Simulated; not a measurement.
# SiHBr (singlet): PBE, BLYP, r2SCAN, B97M-V, PBE0, B3LYP, wB97M-V, B2PLYP over vertical spin and charge gaps, def2-QZVPP

How well do these functionals follow the top wave-function level for SiHBr (singlet) over vertical spin and charge gaps?

Program: an electronic-structure code, Gaussian basis. Level of theory: def2-QZVPP, all electrons in the functionals, frozen cores in the correlation of double hybrids and RPA. These are calculated values, not measurements.

The runs, in order: PBE, BLYP, r2SCAN, B97M-V, PBE0, B3LYP, wB97M-V, B2PLYP, at charge 0, singlet; charge 0, triplet; charge 1, doublet.

6 further runs of the same task are left out: 6 set aside as unsound or not needed.

### 1 The geometry

The geometry is a PBE0/def2-TZVP stationary point (not a proven minimum). No spin-orbit coupling is included. The filled d shell of Br may be among the frozen orbitals whatever the setting's name suggests; the logs give the count.

3 atoms, charge 0, spin multiplicity 1.

Atoms are counted from 1 here; the program's logs count them from 0.

Bond lengths: Si1–Br2 2.245 Å, Si1–H3 1.527 Å. Angles: Br2–Si1–H3 94.0°.

No dispersion term is added; B97M-V, wB97M-V hold VV10 nonlocal correlation. B3LYP takes the VWN-RPA correlation.

The geometry shown and the zero of energy belong to the point charge 0, singlet. The yardstick, RCCSD(T), and other wave-function levels (R restricted, U unrestricted, valence and pair active spaces) come from earlier runs.

### 2 PBE, charge 0, singlet

Input file in.yaml:

```yaml
crystal:
  periodic: [false, false, false]
  atoms:
    - {symbol: Si, position_ang: [0.000000, -0.096101, 1.642041]}
    - {symbol: Br, position_ang: [0.000000, 0.015864, -0.600171]}
    - {symbol: H, position_ang: [0.000000, 1.420182, 1.824017]}
basis:
  gaussian: {orbitals: "def2-QZVPP.json"}
magnetization: {spin_polarized: true, initial_magnetization: 0}
hamiltonian: {xc: {name: PBE}}
output: {orbitals: {seedname: orbitals}}
```

The run is started by

```sh
> dft run in.yaml --threads 1 --pin off --events-out ev --progress --plain --max-ram 2393MiB
```

What it wrote:

```text
Functional definition: PBE
  name "PBE"
  cite "Perdew, Burke & Ernzerhof, Phys. Rev. Lett. 77, 3865 (1996) doi:10.1103/PhysRevLett.77.3865"
  parent pbe
  parameter kappa = 0.804
  parameter beta = 0.06672455060314922
  exchange = pbe_x(kappa = kappa, mu = beta*pi^2/3)
  correlation = pbe_c(beta = beta)
892 factors; their error is unknown
mean field evaluation 1: about -77926.5207 eV, gradient 1.2e1 eV
mean field evaluation 2: about -77926.5938 eV, gradient 1.1e1 eV
mean field evaluation 4: about -77927.2484 eV, gradient 1.6e0 eV
mean field evaluation 8: about -77927.2631 eV, gradient 5.2e-2 eV
mean field evaluation 16: about -77927.2540 eV, gradient 2.9e-5 eV
mean field -77927.25403122 eV, -2863.7737646574 hartree, gradient 2.9e-5 eV, S^2 0.000000; 1 other end points of the search recorded, 0 dependent functions left out
reference -77927.25406491 eV, -2863.7737658953 hartree; 25, 25 occupied and 164, 164 virtual orbitals, 892 factors
Total energy: -77927.25406491 eV, -2863.7737658953 hartree
```

Wall time 11 s (1 thread of Arm Neoverse N1, shared host).

From the report: ⟨S²⟩ of the determinant 0.000 (pure singlet: 0.00).

### 3 PBE, charge 0, triplet

in.yaml: that of step 2 with these lines changed.

```diff
@@ -8,3 +8,3 @@
   gaussian: {orbitals: "def2-QZVPP.json"}
-magnetization: {spin_polarized: true, initial_magnetization: 0}
+magnetization: {spin_polarized: true, initial_magnetization: 2}
 hamiltonian: {xc: {name: PBE}}
```

Same command.

What it wrote:

```text
Functional definition: PBE
  name "PBE"
  cite "Perdew, Burke & Ernzerhof, Phys. Rev. Lett. 77, 3865 (1996) doi:10.1103/PhysRevLett.77.3865"
  parent pbe
  parameter kappa = 0.804
  parameter beta = 0.06672455060314922
  exchange = pbe_x(kappa = kappa, mu = beta*pi^2/3)
  correlation = pbe_c(beta = beta)
892 factors; their error is unknown
mean field evaluation 1: about -77924.5315 eV, gradient 1.4e1 eV
mean field evaluation 2: about -77922.9177 eV, gradient 2.2e1 eV
mean field evaluation 4: about -77925.7819 eV, gradient 2.3e0 eV
mean field evaluation 8: about -77925.8006 eV, gradient 1.2e-1 eV
mean field evaluation 16: about -77925.8007 eV, gradient 1.4e-5 eV
mean field -77925.80065860 eV, -2863.7203541988 hartree, gradient 1.4e-5 eV, S^2 2.003667; 0 other end points of the search recorded, 0 dependent functions left out
reference -77925.80069477 eV, -2863.7203555279 hartree; 26, 24 occupied and 163, 165 virtual orbitals, 892 factors
Total energy: -77925.80069477 eV, -2863.7203555279 hartree
```

Run time: 9 s. Hardware: 1 thread of Arm Neoverse N1, shared host.

From the report: ⟨S²⟩ of the determinant 2.004 (pure triplet: 2.00).

From charge 0, singlet: +1.453 eV.

### 4 PBE, charge 1, doublet

in.yaml: that of step 3 with these lines changed.

```diff
@@ -8,3 +8,4 @@
   gaussian: {orbitals: "def2-QZVPP.json"}
-magnetization: {spin_polarized: true, initial_magnetization: 2}
+total_charge: 1
+magnetization: {spin_polarized: true, initial_magnetization: 1}
 hamiltonian: {xc: {name: PBE}}
```

Launched as before.

What it wrote:

```text
Functional definition: PBE
  name "PBE"
  cite "Perdew, Burke & Ernzerhof, Phys. Rev. Lett. 77, 3865 (1996) doi:10.1103/PhysRevLett.77.3865"
  parent pbe
  parameter kappa = 0.804
  parameter beta = 0.06672455060314922
  exchange = pbe_x(kappa = kappa, mu = beta*pi^2/3)
  correlation = pbe_c(beta = beta)
892 factors; their error is unknown
mean field evaluation 1: about -77914.5656 eV, gradient 2.4e1 eV
mean field evaluation 2: about -77869.7473 eV, gradient 8.0e1 eV
mean field evaluation 4: about -77917.5898 eV, gradient 1.0e1 eV
mean field evaluation 8: about -77918.2172 eV, gradient 1.1e-1 eV
mean field evaluation 16: about -77918.2083 eV, gradient 2.8e-4 eV
mean field evaluation 32: about -77918.2083 eV, gradient 7.5e-5 eV
mean field -77918.20826457 eV, -2863.4413388645 hartree, gradient 7.5e-5 eV, S^2 0.754765; 1 other end points of the search recorded, 0 dependent functions left out
reference -77918.20830169 eV, -2863.4413402284 hartree; 25, 24 occupied and 164, 165 virtual orbitals, 892 factors
Total energy: -77918.20830169 eV, -2863.4413402284 hartree
```

Run time: 15 s. Hardware: 1 thread of Arm Neoverse N1, shared host.

From the report: ⟨S²⟩ of the determinant 0.755 (pure doublet: 0.75).

From charge 0, singlet: +9.046 eV.

### 5 BLYP, charge 0, singlet

in.yaml: that of step 4 with these lines changed.

```diff
@@ -8,5 +8,3 @@
   gaussian: {orbitals: "def2-QZVPP.json"}
-total_charge: 1
-magnetization: {spin_polarized: true, initial_magnetization: 1}
-hamiltonian: {xc: {name: PBE}}
-output: {orbitals: {seedname: orbitals}}
+magnetization: {spin_polarized: true, initial_magnetization: 0}
+hamiltonian: {xc: {name: BLYP}}
```

The command is unchanged.

What it wrote:

```text
Functional definition: BLYP
  name "BLYP"
  cite "Becke, Phys. Rev. A 38, 3098 (1988) doi:10.1103/PhysRevA.38.3098"
  cite "Lee, Yang & Parr, Phys. Rev. B 37, 785 (1988) doi:10.1103/PhysRevB.37.785"
  parameter beta = 0.0042
  parameter a = 0.04918
  parameter b = 0.132
  parameter c = 0.2533
  parameter d = 0.349
  exchange = b88_x(beta = beta)
  correlation = lyp_c(a = a, b = b, c = c, d = d)
892 factors; their error is unknown
mean field evaluation 1: about -77941.8603 eV, gradient 1.2e1 eV
mean field evaluation 2: about -77942.0071 eV, gradient 1.1e1 eV
mean field evaluation 4: about -77942.6826 eV, gradient 1.5e0 eV
mean field evaluation 8: about -77942.6877 eV, gradient 8.6e-3 eV
mean field evaluation 16: about -77942.5206 eV, gradient 1.7e0 eV
mean field -77942.68771253 eV, -2864.3409419842 hartree, gradient 4.1e-5 eV, S^2 0.000000; 1 other end points of the search recorded, 0 dependent functions left out
reference -77942.68798255 eV, -2864.3409519074 hartree; 25, 25 occupied and 164, 164 virtual orbitals, 892 factors
Total energy: -77942.68798255 eV, -2864.3409519074 hartree
```

Run time: 11 s. Hardware: 1 thread of Arm Neoverse N1, shared host.

From the report: ⟨S²⟩ of the determinant 0.000 (pure singlet: 0.00).

### 6 BLYP, charge 0, triplet

in.yaml: that of step 5 with these lines changed.

```diff
@@ -8,3 +8,3 @@
   gaussian: {orbitals: "def2-QZVPP.json"}
-magnetization: {spin_polarized: true, initial_magnetization: 0}
+magnetization: {spin_polarized: true, initial_magnetization: 2}
 hamiltonian: {xc: {name: BLYP}}
```

Same command.

What it wrote:

```text
Functional definition: BLYP
  name "BLYP"
  cite "Becke, Phys. Rev. A 38, 3098 (1988) doi:10.1103/PhysRevA.38.3098"
  cite "Lee, Yang & Parr, Phys. Rev. B 37, 785 (1988) doi:10.1103/PhysRevB.37.785"
  parameter beta = 0.0042
  parameter a = 0.04918
  parameter b = 0.132
  parameter c = 0.2533
  parameter d = 0.349
  exchange = b88_x(beta = beta)
  correlation = lyp_c(a = a, b = b, c = c, d = d)
892 factors; their error is unknown
mean field evaluation 1: about -77939.7429 eV, gradient 1.5e1 eV
mean field evaluation 2: about -77937.9642 eV, gradient 2.3e1 eV
mean field evaluation 4: about -77941.0311 eV, gradient 2.5e0 eV
mean field evaluation 8: about -77941.0582 eV, gradient 1.2e-1 eV
mean field evaluation 16: about -77941.0582 eV, gradient 8.7e-6 eV
mean field -77941.05823106 eV, -2864.2810596449 hartree, gradient 8.7e-6 eV, S^2 2.003168; 0 other end points of the search recorded, 0 dependent functions left out
reference -77941.05849785 eV, -2864.2810694491 hartree; 26, 24 occupied and 163, 165 virtual orbitals, 892 factors
Total energy: -77941.05849785 eV, -2864.2810694491 hartree
```

Wall time 9 s (1 thread of Arm Neoverse N1, shared host).

From the report: ⟨S²⟩ of the determinant 2.003 (pure triplet: 2.00).

From charge 0, singlet: +1.629 eV.

### 7 BLYP, charge 1, doublet

in.yaml: that of step 6 with these lines changed.

```diff
@@ -8,3 +8,4 @@
   gaussian: {orbitals: "def2-QZVPP.json"}
-magnetization: {spin_polarized: true, initial_magnetization: 2}
+total_charge: 1
+magnetization: {spin_polarized: true, initial_magnetization: 1}
 hamiltonian: {xc: {name: BLYP}}
```

Launched as before.

What it wrote:

```text
Functional definition: BLYP
  name "BLYP"
  cite "Becke, Phys. Rev. A 38, 3098 (1988) doi:10.1103/PhysRevA.38.3098"
  cite "Lee, Yang & Parr, Phys. Rev. B 37, 785 (1988) doi:10.1103/PhysRevB.37.785"
  parameter beta = 0.0042
  parameter a = 0.04918
  parameter b = 0.132
  parameter c = 0.2533
  parameter d = 0.349
  exchange = b88_x(beta = beta)
  correlation = lyp_c(a = a, b = b, c = c, d = d)
892 factors; their error is unknown
mean field evaluation 1: about -77929.8123 eV, gradient 2.5e1 eV
mean field evaluation 2: about -77881.4396 eV, gradient 8.2e1 eV
mean field evaluation 4: about -77932.8966 eV, gradient 1.2e1 eV
mean field evaluation 8: about -77933.7497 eV, gradient 1.4e-1 eV
mean field evaluation 16: about -77933.7409 eV, gradient 3.0e-4 eV
mean field evaluation 32: about -77931.2994 eV, gradient 7.2e-2 eV
mean field -77933.74086159 eV, -2864.0121512766 hartree, gradient 1.3e-5 eV, S^2 0.754222; 4 other end points of the search recorded, 0 dependent functions left out
reference -77933.74113874 eV, -2864.0121614618 hartree; 25, 24 occupied and 164, 165 virtual orbitals, 892 factors
Total energy: -77933.74113874 eV, -2864.0121614618 hartree
```

Wall time 32 s (1 thread of Arm Neoverse N1, shared host); peak memory 0.37 GiB.

From the report: ⟨S²⟩ of the determinant 0.754 (pure doublet: 0.75).

From charge 0, singlet: +8.947 eV.

### 8 r2SCAN, charge 0, singlet

in.yaml: that of step 7 with these lines changed.

```diff
@@ -8,4 +8,3 @@
   gaussian: {orbitals: "def2-QZVPP.json"}
-total_charge: 1
-magnetization: {spin_polarized: true, initial_magnetization: 1}
-hamiltonian: {xc: {name: BLYP}}
+magnetization: {spin_polarized: true, initial_magnetization: 0}
+hamiltonian: {xc: {name: r2SCAN}}
```

Same command.

What it wrote:

```text
Functional definition: r2SCAN
  name "r2SCAN"
  cite "Furness, Kaplan, Ning, Perdew & Sun, J. Phys. Chem. Lett. 11, 8208 (2020) doi:10.1021/acs.jpclett.0c02405"
  cite "Furness, Kaplan, Ning, Perdew & Sun, J. Phys. Chem. Lett. 11, 9248 (2020) doi:10.1021/acs.jpclett.0c03077"
  parent r2scan
  parameter k0 = 0.174
  parameter k1 = 0.065
  parameter a1 = 4.9479
  exchange = r2scan_x(k0 = k0, k1 = k1, a1 = a1)
  correlation = r2scan_c
892 factors; their error is unknown
mean field evaluation 1: about -77939.9862 eV, gradient 9.2e0 eV
mean field evaluation 2: about -77940.1717 eV, gradient 7.9e0 eV
mean field evaluation 4: about -77940.4677 eV, gradient 1.0e0 eV
mean field evaluation 8: about -77940.4615 eV, gradient 9.7e-3 eV
mean field evaluation 16: about -77940.4615 eV, gradient 2.2e-5 eV
mean field -77940.46149163 eV, -2864.2591298752 hartree, gradient 1.9e-6 eV, S^2 0.000000; 1 other end points of the search recorded, 0 dependent functions left out
reference -77940.46150540 eV, -2864.2591303811 hartree; 25, 25 occupied and 164, 164 virtual orbitals, 892 factors
Total energy: -77940.46150540 eV, -2864.2591303811 hartree
```

Run time: 46 s. Hardware: 1 thread of Arm Neoverse N1, shared host; peak memory 0.42 GiB.

From the report: ⟨S²⟩ of the determinant 0.000 (pure singlet: 0.00).

### 9 r2SCAN, charge 0, triplet

in.yaml: that of step 8 with these lines changed.

```diff
@@ -8,3 +8,3 @@
   gaussian: {orbitals: "def2-QZVPP.json"}
-magnetization: {spin_polarized: true, initial_magnetization: 0}
+magnetization: {spin_polarized: true, initial_magnetization: 2}
 hamiltonian: {xc: {name: r2SCAN}}
```

The command is unchanged.

What it wrote:

```text
Functional definition: r2SCAN
  name "r2SCAN"
  cite "Furness, Kaplan, Ning, Perdew & Sun, J. Phys. Chem. Lett. 11, 8208 (2020) doi:10.1021/acs.jpclett.0c02405"
  cite "Furness, Kaplan, Ning, Perdew & Sun, J. Phys. Chem. Lett. 11, 9248 (2020) doi:10.1021/acs.jpclett.0c03077"
  parent r2scan
  parameter k0 = 0.174
  parameter k1 = 0.065
  parameter a1 = 4.9479
  exchange = r2scan_x(k0 = k0, k1 = k1, a1 = a1)
  correlation = r2scan_c
892 factors; their error is unknown
mean field evaluation 1: about -77938.2170 eV, gradient 1.2e1 eV
mean field evaluation 2: about -77937.7981 eV, gradient 1.6e1 eV
mean field evaluation 4: about -77939.1921 eV, gradient 1.8e0 eV
mean field evaluation 8: about -77939.1975 eV, gradient 1.2e-1 eV
mean field evaluation 16: about -77939.1975 eV, gradient 8.3e-5 eV
mean field -77939.19754538 eV, -2864.2126807072 hartree, gradient 8.4e-5 eV, S^2 2.007244; 0 other end points of the search recorded, 0 dependent functions left out
reference -77939.19756055 eV, -2864.2126812647 hartree; 26, 24 occupied and 163, 165 virtual orbitals, 892 factors
Total energy: -77939.19756055 eV, -2864.2126812647 hartree
```

It took 22 s on 1 thread of Arm Neoverse N1, shared host; peak memory 0.26 GiB.

From the report: ⟨S²⟩ of the determinant 2.007 (pure triplet: 2.00).

From charge 0, singlet: +1.264 eV.

### 10 r2SCAN, charge 1, doublet

in.yaml: that of step 9 with these lines changed.

```diff
@@ -8,3 +8,4 @@
   gaussian: {orbitals: "def2-QZVPP.json"}
-magnetization: {spin_polarized: true, initial_magnetization: 2}
+total_charge: 1
+magnetization: {spin_polarized: true, initial_magnetization: 1}
 hamiltonian: {xc: {name: r2SCAN}}
```

Launched as before.

What it wrote:

```text
Functional definition: r2SCAN
  name "r2SCAN"
  cite "Furness, Kaplan, Ning, Perdew & Sun, J. Phys. Chem. Lett. 11, 8208 (2020) doi:10.1021/acs.jpclett.0c02405"
  cite "Furness, Kaplan, Ning, Perdew & Sun, J. Phys. Chem. Lett. 11, 9248 (2020) doi:10.1021/acs.jpclett.0c03077"
  parent r2scan
  parameter k0 = 0.174
  parameter k1 = 0.065
  parameter a1 = 4.9479
  exchange = r2scan_x(k0 = k0, k1 = k1, a1 = a1)
  correlation = r2scan_c
892 factors; their error is unknown
mean field evaluation 1: about -77928.1456 eV, gradient 2.3e1 eV
mean field evaluation 2: about -77892.0526 eV, gradient 7.4e1 eV
mean field evaluation 4: about -77931.1123 eV, gradient 7.0e0 eV
mean field evaluation 8: about -77931.3794 eV, gradient 1.2e-1 eV
mean field evaluation 16: about -77931.3706 eV, gradient 6.4e-4 eV
mean field -77931.37057792 eV, -2863.9250449585 hartree, gradient 8.3e-5 eV, S^2 0.760438; 0 other end points of the search recorded, 0 dependent functions left out
reference -77931.37059190 eV, -2863.9250454720 hartree; 25, 24 occupied and 164, 165 virtual orbitals, 892 factors
Total energy: -77931.37059190 eV, -2863.9250454720 hartree
```

It took 24 s on 1 thread of Arm Neoverse N1, shared host; peak memory 0.26 GiB.

From the report: ⟨S²⟩ of the determinant 0.760 (pure doublet: 0.75).

From charge 0, singlet: +9.091 eV.

### 11 B97M-V, charge 0, singlet

in.yaml: that of step 10 with these lines changed.

```diff
@@ -8,4 +8,3 @@
   gaussian: {orbitals: "def2-QZVPP.json"}
-total_charge: 1
-magnetization: {spin_polarized: true, initial_magnetization: 1}
-hamiltonian: {xc: {name: r2SCAN}}
+magnetization: {spin_polarized: true, initial_magnetization: 0}
+hamiltonian: {xc: {name: B97M-V}}
```

The command is unchanged.

What it wrote, shortened:

```text
Functional definition: B97M-V
  name "B97M-V"
  cite "Mardirossian & Head-Gordon, J. Chem. Phys. 142, 074111 (2015) doi:10.1063/1.4907719"
  cite "Becke, J. Chem. Phys. 107, 8554 (1997) doi:10.1063/1.475007"
  cite "Vydrov & Van Voorhis, J. Chem. Phys. 133, 244103 (2010) doi:10.1063/1.3521275"
  # Of w^i u^j: cxij and so on, Table III.
[...]
  gx(w, u) = cx00 + cx01*u + cx02*u^2 + (cx10 + cx11*u)*w
  gss(w, u) = css00 + css02*u^2 + css10*w + (css32*w^3 + css42*w^4)*u^2
  gos(w, u) = cos00 + cos01*u + cos03*u^3 + cos10*w + cos32*w^3*u^2
[...]
      + integral(e_c_pw_mod_opposite_spin*gos(b97_w_opposite, b97_u_opposite)) + vv10(b, c)
892 factors; their error is unknown
[...]
mean field -77927.06934158 eV, -2863.7669774385 hartree, gradient 2.0e-5 eV, S^2 0.000000; 1 other end points of the search recorded, 0 dependent functions left out
reference -77927.06939096 eV, -2863.7669792531 hartree; 25, 25 occupied and 164, 164 virtual orbitals, 892 factors
Total energy: -77927.06939096 eV, -2863.7669792531 hartree
```

It took 35 s on 1 thread of Arm Neoverse N1, shared host; peak memory 0.32 GiB.

From the report: ⟨S²⟩ of the determinant 0.000 (pure singlet: 0.00).

### 12 B97M-V, charge 0, triplet

in.yaml: that of step 11 with these lines changed.

```diff
@@ -8,3 +8,3 @@
   gaussian: {orbitals: "def2-QZVPP.json"}
-magnetization: {spin_polarized: true, initial_magnetization: 0}
+magnetization: {spin_polarized: true, initial_magnetization: 2}
 hamiltonian: {xc: {name: B97M-V}}
```

Launched as before.

What it wrote, shortened:

```text
Functional definition: B97M-V
  name "B97M-V"
  cite "Mardirossian & Head-Gordon, J. Chem. Phys. 142, 074111 (2015) doi:10.1063/1.4907719"
  cite "Becke, J. Chem. Phys. 107, 8554 (1997) doi:10.1063/1.475007"
  cite "Vydrov & Van Voorhis, J. Chem. Phys. 133, 244103 (2010) doi:10.1063/1.3521275"
  # Of w^i u^j: cxij and so on, Table III.
[...]
  gx(w, u) = cx00 + cx01*u + cx02*u^2 + (cx10 + cx11*u)*w
  gss(w, u) = css00 + css02*u^2 + css10*w + (css32*w^3 + css42*w^4)*u^2
  gos(w, u) = cos00 + cos01*u + cos03*u^3 + cos10*w + cos32*w^3*u^2
[...]
      + integral(e_c_pw_mod_opposite_spin*gos(b97_w_opposite, b97_u_opposite)) + vv10(b, c)
892 factors; their error is unknown
[...]
mean field -77925.45230733 eV, -2863.7075525259 hartree, gradient 8.8e-5 eV, S^2 2.004764; 0 other end points of the search recorded, 0 dependent functions left out
reference -77925.45236023 eV, -2863.7075544698 hartree; 26, 24 occupied and 163, 165 virtual orbitals, 892 factors
Total energy: -77925.45236023 eV, -2863.7075544698 hartree
```

It took 40 s on 1 thread of Arm Neoverse N1, shared host; peak memory 0.32 GiB.

From the report: ⟨S²⟩ of the determinant 2.005 (pure triplet: 2.00).

From charge 0, singlet: +1.617 eV.

### 13 B97M-V, charge 1, doublet

in.yaml: that of step 12 with these lines changed.

```diff
@@ -8,3 +8,4 @@
   gaussian: {orbitals: "def2-QZVPP.json"}
-magnetization: {spin_polarized: true, initial_magnetization: 2}
+total_charge: 1
+magnetization: {spin_polarized: true, initial_magnetization: 1}
 hamiltonian: {xc: {name: B97M-V}}
```

Launched as before.

What it wrote, shortened:

```text
Functional definition: B97M-V
  name "B97M-V"
  cite "Mardirossian & Head-Gordon, J. Chem. Phys. 142, 074111 (2015) doi:10.1063/1.4907719"
  cite "Becke, J. Chem. Phys. 107, 8554 (1997) doi:10.1063/1.475007"
  cite "Vydrov & Van Voorhis, J. Chem. Phys. 133, 244103 (2010) doi:10.1063/1.3521275"
  # Of w^i u^j: cxij and so on, Table III.
[...]
  gx(w, u) = cx00 + cx01*u + cx02*u^2 + (cx10 + cx11*u)*w
  gss(w, u) = css00 + css02*u^2 + css10*w + (css32*w^3 + css42*w^4)*u^2
  gos(w, u) = cos00 + cos01*u + cos03*u^3 + cos10*w + cos32*w^3*u^2
[...]
      + integral(e_c_pw_mod_opposite_spin*gos(b97_w_opposite, b97_u_opposite)) + vv10(b, c)
892 factors; their error is unknown
[...]
mean field -77917.81734280 eV, -2863.4269727543 hartree, gradient 5.3e-5 eV, S^2 0.756951; 0 other end points of the search recorded, 0 dependent functions left out
reference -77917.81739607 eV, -2863.4269747119 hartree; 25, 24 occupied and 164, 165 virtual orbitals, 892 factors
Total energy: -77917.81739607 eV, -2863.4269747119 hartree
```

Run time: 46 s. Hardware: 1 thread of Arm Neoverse N1, shared host; peak memory 0.45 GiB.

From the report: ⟨S²⟩ of the determinant 0.757 (pure doublet: 0.75).

From charge 0, singlet: +9.252 eV.

### 14 PBE0, charge 0, singlet

in.yaml: that of step 13 with these lines changed.

```diff
@@ -8,4 +8,4 @@
   gaussian: {orbitals: "def2-QZVPP.json"}
-total_charge: 1
-magnetization: {spin_polarized: true, initial_magnetization: 1}
-hamiltonian: {xc: {name: B97M-V}}
+magnetization: {spin_polarized: true, initial_magnetization: 0}
+hamiltonian: {xc: {name: PBE0}}
+output: {orbitals: {seedname: orbitals}}
```

The command is unchanged.

What it wrote:

```text
Functional definition: PBE0
  name "PBE0"
  cite "Adamo & Barone, J. Chem. Phys. 110, 6158 (1999) doi:10.1063/1.478522"
  cite "Perdew, Burke & Ernzerhof, Phys. Rev. Lett. 77, 3865 (1996) doi:10.1103/PhysRevLett.77.3865"
  parent pbe
  parameter a = 0.25
  parameter kappa = 0.804
  parameter beta = 0.06672455060314922
  exchange = (1 - a)*pbe_x(kappa = kappa, mu = beta*pi^2/3) + a*exact_x
  correlation = pbe_c(beta = beta)
990 factors; their error is unknown
mean field evaluation 1: about -77929.7196 eV, gradient 7.7e0 eV
mean field evaluation 2: about -77929.9554 eV, gradient 4.6e0 eV
mean field evaluation 4: about -77930.0641 eV, gradient 4.0e-1 eV
mean field evaluation 8: about -77930.2515 eV, gradient 1.6e-1 eV
mean field evaluation 16: about -77930.2515 eV, gradient 3.6e-5 eV
mean field -77930.25149380 eV, -2863.8839193754 hartree, gradient 6.5e-6 eV, S^2 0.000000; 1 other end points of the search recorded, 0 dependent functions left out
reference -77930.25151927 eV, -2863.8839203115 hartree; 25, 25 occupied and 164, 164 virtual orbitals, 990 factors
Total energy: -77930.25151927 eV, -2863.8839203115 hartree
```

Run time: 35 s. Hardware: 1 thread of Arm Neoverse N1, shared host; peak memory 0.67 GiB.

From the report: ⟨S²⟩ of the determinant 0.000 (pure singlet: 0.00).

(Continued in part 2 of 2.)
